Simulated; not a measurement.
# KZrN: one candidate of a structure search, part 3 of 3

Where does this trial cell of KZrN go when cell and atoms are let free?

DFT PBE, scalar-relativistic, plane waves, PAW. Earlier steps stand in the parts before.

**4. Coarse relaxation, continued**

The end of the coarse run is made exact in the group found at a tolerance of 0.06 Å and reduced to its primitive cell.

The input, input.yaml:

```yaml
crystal:
  lattice:
    - [4.1785417284, 0.0, 0.0]
    - [-2.0892708642, 3.6187232876, 0.0]
    - [0.0, 0.0, 3.5474085481]
  atoms:
    - { symbol: K, position: [0.3333333333, 0.6666666667, 0.5] }
    - { symbol: Zr, position: [0.6666666667, 0.3333333333, 0.0] }
    - { symbol: "N", position: [0.0, 0.0, 0.5] }
basis:
  ecutwfc: 420
kpoints:
  mp_grid: { grid: [6, 6, 6] }
hamiltonian:
  xc: pbe
scf:
  occupations: { method: gaussian, width: 0.1 }
  lower_state_search: "off"
output:
  forces: true
  stress: true
  eigenvalues: true
relax:
  adjacent_minimum: "off"
  f_tol: 0.04
  max_steps: 70
  cell: { stress_tol: 0.4 }
```

On the command line:

```console
> dft run input.yaml --threads 1 --pin off --max-ram 2560MiB --backend cpu --events-out ev --progress --plain --runs-dir out
```

The log of the run, cut to the lines that bear on the results:

```text
Warning: RAYON_NUM_THREADS=1 ignored (pool sized by the plan → 1); use --threads N
[...]
Pseudopotentials: kind: paw
Pseudopotential: K, paw, valence charge 9, recommended cutoff 420 eV (normal), K.paw
Pseudopotential: Zr, paw, valence charge 12, recommended cutoff 420 eV (normal), Zr.paw
Pseudopotential: N, paw, valence charge 5, recommended cutoff 420 eV (normal), N.paw
Functional definition: PBE
[...]
Crystal: 3 atoms, lattice volume = 53.640 Å³
[...]
  F+E_penalty+E_count = -6100.76936149 eV   max|allowed force component| = 3.701e-16 eV/Å   (the final SCF, on the basis selected at the relaxed cell)
  cell:  # Å, volume = 52.8850 Å³
    - [4.203321772349549, 0.0, 0.0]
    - [-2.1016608861747743, 3.64018343513494, 0.0]
    - [0.0, 0.0, 3.456343479217258]
  atoms:
    - { symbol: K, position: [0.33333333333333326, 0.6666666666666665, 0.4999999999999999] }
    - { symbol: Zr, position: [0.6666666666666665, 0.33333333333333326, 0.0] }
    - { symbol: N, position: [-3.091988567365789e-34, -9.461556423603907e-34, 0.4999999999999999] }
```

Wall time 7.7 s (1 thread of Arm Neoverse V2, shared host); peak memory 0.34 GiB.

Relaxation path:

| step | E - E(step 1) (eV/cell) | largest force component (eV/Å) | pressure (GPa) | volume (Å³) |
| --- | --- | --- | --- | --- |
| 1 | 0.0000 | 0.0000 | -0.11 | 53.64 |
| 2 | -0.0076 | 0.0000 | 0.06 | 52.89 |
| 3 | -0.0071 | 0.0000 | 0.04 | 52.89 |

Step 1 is the start. Step 3 repeats the geometry before it on a plane-wave basis chosen anew for that cell, so its energy need not be comparable with the rows above.

|  | before | after | change |
| --- | --- | --- | --- |
| a (Å) | 4.179 | 4.203 | +0.6 % |
| b (Å) | 4.179 | 4.203 | +0.6 % |
| c (Å) | 3.547 | 3.456 | -2.6 % |
| volume (Å³/atom) | 17.88 | 17.63 | -1.4 % |
| shortest distance (Å) | 2.412 | 2.427 | +0.6 % |
| space group (0.01 Å) | P-6m2 | P-6m2 | same |

The run keeps the 12 symmetry operations of the start, so it could not have lowered the symmetry.

**5. Spin check on a coarse mesh**

The input, input.yaml:

```yaml
crystal:
  lattice:
    - [4.2033217723, 0.0, 0.0]
    - [-2.1016608862, 3.6401834351, 0.0]
    - [0.0, 0.0, 3.4563434792]
  atoms:
    - { symbol: K, position: [0.3333333333, 0.6666666667, 0.5] }
    - { symbol: Zr, position: [0.6666666667, 0.3333333333, 0.0], spin: 1.0 }
    - { symbol: "N", position: [0.0, 0.0, 0.5] }
basis:
  ecutwfc: 420
kpoints:
  mp_grid: { grid: [6, 6, 6] }
hamiltonian:
  xc: pbe
scf:
  occupations: { method: gaussian, width: 0.1 }
  lower_state_search: "off"
output:
  forces: true
  stress: true
  eigenvalues: true
  populations: true
magnetization:
  spin_polarized: true
```

On the command line:

```console
> dft run input.yaml --threads 1 --pin off --max-ram 2560MiB --backend cpu --events-out ev --progress --plain --runs-dir out
```

The log of the run, cut to the lines that bear on the results:

```text
[...]
SCF converged after 20 iterations
Magnetization: 0.0001 μB (13.0000 up, 13.0000 down)
Absolute magnetization: 0.0001 μB (∫|ρ↑−ρ↓|, with the PAW one-centre terms)
Spin contamination: 0.0000 ħ² per cell (⟨S²⟩ above its minimum at these occupations)
Per-site moments (μB) at R_I (Å): [(4.251335404213657e-6, 1.001050444651404), (5.049937977662752e-5, 1.228937277058769), (-6.53783401302074e-6, 1.001050444651404)]
[...]
--- Band table (eV; the first three rows and the last of 56) ---
  k-point 0 ↑: bands = ["-38.8703", "-19.0500", "-16.8849", "-16.8849", "-16.7320", "-2.7224", "-2.7224", "-2.5225", "-1.6864", "8.7061", "8.7061", "9.2337", "10.1862", "10.5667", "12.4853", "12.4853", "12.6011", "12.6011"]
[...]
--- Löwdin populations: 3 sites ---
  site symbol       q [e]    m [muB]
     0      K      8.2583     0.0000
     1     Zr     11.5099     0.0001
     2      N      5.9630    -0.0000
  spilling = 0.010339 (of n_electrons = 26.000000)
```

Run time: 13 s. Hardware: 1 thread of Arm Neoverse V2, shared host; peak memory 0.34 GiB.

By site:

```csv
atom,Löwdin electrons
K1,8.26
Zr2,11.51
N3,5.96
```

The Löwdin counts miss 0.27 of the 26 electrons, which the atomic orbitals do not span, so they are no charges.

The same cell is solved with trial moments on Zr. The largest site moment that stays is 0.00 μB and the cell's total 0.00 μB. The workflow keeps spin only above 0.25 μB on a site, so the next run goes without spin.

**6. Final relaxation**

The end of the coarse run is made exact in the group found at a tolerance of 0.06 Å and reduced to its primitive cell.

The input, input.yaml:

```yaml
crystal:
  lattice:
    - [4.2033217723, 0.0, 0.0]
    - [-2.1016608862, 3.6401834351, 0.0]
    - [0.0, 0.0, 3.4563434792]
  atoms:
    - { symbol: K, position: [0.3333333333, 0.6666666667, 0.5] }
    - { symbol: Zr, position: [0.6666666667, 0.3333333333, 0.0] }
    - { symbol: "N", position: [0.0, 0.0, 0.5] }
basis:
  ecutwfc: 420
kpoints:
  mp_grid: { grid: [12, 12, 14] }
hamiltonian:
  xc: pbe
scf:
  occupations: { method: gaussian, width: 0.1 }
output:
  forces: true
  stress: true
  eigenvalues: true
  write_density: true
  write_potential: true
  elf: true
  volumetric_format: npy
relax:
  adjacent_minimum: "off"
  f_tol: 0.01
  max_steps: 80
  cell: { stress_tol: 0.05 }
```

On the command line:

```console
> dft run input.yaml --threads 1 --pin off --max-ram 2560MiB --backend cpu --events-out ev --progress --plain --runs-dir out
```

The log of the run, cut to the lines that bear on the results:

```text
Warning: RAYON_NUM_THREADS=1 ignored (pool sized by the plan → 1); use --threads N
[...]
[... 5 set-up lines as earlier in the session ...]
[...]
Crystal: 3 atoms, lattice volume = 52.885 Å³
[...]
  F+E_penalty+E_count = -6100.76916332 eV   max|allowed force component| = 2.436e-16 eV/Å   (the final SCF, on the basis selected at the relaxed cell)
  cell:  # Å, volume = 52.9800 Å³
    - [4.193091454341292, 2.8797256310846144e-11, 0.0]
    - [-2.096545727195585, 3.631323719836598, 0.0]
    - [0.0, 0.0, 3.479467265005333]
  atoms:
    - { symbol: K, position: [0.33333333333333326, 0.6666666666666666, 0.5] }
    - { symbol: Zr, position: [0.6666666666666667, 0.33333333333333337, 0.0] }
    - { symbol: N, position: [1.595266335518443e-33, 1.6224965769092092e-33, 0.5] }
```

It took 55 s on 1 thread of Arm Neoverse V2, shared host; peak memory 0.45 GiB.

The steps of the relaxation:

```csv
step,energy from step 1 (eV/cell),largest force component (eV/Å),pressure (GPa),volume (Å³)
1,0.0000,0.0000,-0.07,52.89
2,-0.0006,0.0000,-0.02,53.05
3,-0.0007,0.0000,0.00,52.98
4,-0.0008,0.0000,0.00,52.98
```

Step 1 is the start. Step 4 repeats the geometry before it on a plane-wave basis chosen anew for that cell, so its energy need not be comparable with the rows above.

|  | before | after | change |
| --- | --- | --- | --- |
| a (Å) | 4.203 | 4.193 | -0.2 % |
| b (Å) | 4.203 | 4.193 | -0.2 % |
| c (Å) | 3.456 | 3.479 | +0.7 % |
| volume (Å³/atom) | 17.63 | 17.66 | +0.2 % |
| shortest distance (Å) | 2.427 | 2.421 | -0.2 % |
| space group (0.01 Å) | P-6m2 | P-6m2 | same |

Forces and stress were held to the start's 12 operations: a distortion of lower symmetry was not tested.

Density in a lattice plane of the grid's cell (edges 4.19 and 4.19 Å, at 0.500 of the third edge), which holds K and N.

Ten even steps from ' ' (0.11 e/Å³) to '@' (4.26 e/Å³):
```
%%##==::..                            ..--++##%%
**==::..        ......::....          ..--++****
--::..      ....--======--::..        ..::--====
..        ..::==**####**==::..        ......::..
        ..--++##@@@@@@##++--..                  
      ..::++%%@@@@@@@@##==::..                  
      ::==##@@@@@@@@%%**--..                    
    ..--++##@@@@@@%%**==::                      
    ..--++##%%%%##++--::                        
    ..::--==++++==::..                          
      ..::::::::..                              
        ....                                    
                                                
                                                
                                                
............                                    
----==--::..                                ..::
******++--..                              ..::==
%%%%##++--..                            ..::++##
%%%%**==::..                          ..::==**%%
```
Columns run along the first of these edges and rows up along the second, over one cell in 24 and 20 even steps from the bottom left corner. Atoms in the plane (fractional): K at (0.33, 0.67), N at (0.00, 0.00).

ELF in the same plane.

Ten even steps from '0' (0.03) to '9' (0.87):
```
258874101245542002589752
788741025789874102589876
986311379999985102589999
862124899999986102589999
521258998899985102578887
102589986789984102467764
014899876799973002455531
037999878999841012343310
148999999998520123333210
147999999974201133433100
135788876531012344443100
012344432100123455543100
000011100011234555543210
111111112223345555433222
555555544333445554433445
888888775433334433345678
998999876432222223356899
767899875321111112468999
225899752100000012579986
026898520001110002589862
```
Columns run along the first of these edges and rows up along the second, over one cell in 24 and 20 even steps from the bottom left corner. Atoms in the plane (fractional): K at (0.33, 0.67), N at (0.00, 0.00).

Both are smooth fields of the valence electrons: close to the nuclei they are not physical.

Maxima of ELF outside the ion cores: 0.85 in the shell around N, 0.7 Å from N; 0.53 between the atoms, 1.7 Å from Zr.

**7. A run with other settings**

input.yaml: that of step 6 with these lines changed.

```diff
@@ -6,3 +6,3 @@
   atoms:
-    - { symbol: K, position: [0.3333333333, 0.6666666667, 0.5] }
+    - { symbol: Kx, position: [0.3333333333, 0.6666666667, 0.5] }
     - { symbol: Zr, position: [0.6666666667, 0.3333333333, 0.0] }
@@ -17,10 +17,7 @@
   occupations: { method: gaussian, width: 0.1 }
+  max_iter: 50
 output:
   forces: true
+  eigenvalues: true
   stress: true
-  eigenvalues: true
-  write_density: true
-  write_potential: true
-  elf: true
-  volumetric_format: npy
 relax:
```

On the command line:

```console
> dft run input.yaml --threads 1 --pin off --max-ram 2560MiB --backend cpu --events-out ev --progress --plain --runs-dir out
```

The log of the run:

```text
Error: YAML parse error: error: line 7 column 17: `Kx` is not an element symbol (H … Og, case-exact)
 --> <input>:7:17
  |
5 |     - [0.0, 0.0, 3.4563434792]
6 |   atoms:
7 |     - { symbol: Kx, position: [0.3333333333, 0.6666666667, 0.5] }
  |                 ^ `Kx` is not an element symbol (H … Og, case-exact)
8 |     - { symbol: Zr, position: [0.6666666667, 0.3333333333, 0.0] }
9 |     - { symbol: "N", position: [0.0, 0.0, 0.5] }
  |
```

Wall time 0.02 s (1 thread of Arm Neoverse V2, shared host); peak memory 0.02 GiB.

**8. Reading the log**

Nothing was computed: the input was turned down at the start. Its message: «line 7 column 17: `Kx` is not an element symbol (H … Og, case-exact)»

One of the atoms is labelled with something that isn't a chemical symbol in the accepted spelling.

What to do: write the element's symbol correctly.

**9. Outcome**

What follows sums up all 3 parts. Changes of volume or cell count from the first structure of part 1.

| quantity | value |
| --- | --- |
| symmetry at the end (tolerance 0.05 Å) | space group P-6m2 (No. 187) |
| conventional cell | a = 4.193 Å, b = 4.193 Å, c = 3.479 Å, α = 90.00°, β = 90.00°, γ = 120.00° |
| volume | 17.66 Å³/atom |
| energy over the elements (uncorrected; H, N, O, F and Cl as molecules) | +1.62 eV/atom |
| gap on the mesh | none (metal) |

What this shows: The space group P-6m2 (No. 187) is kept, and the volume per atom shrinks by 20.7 % from the first guess. With a positive formation energy it can't be a ground state. No finished test with a distortion of lower symmetry is shown, so the end may be a saddle point. Other magnetic orders were not searched.
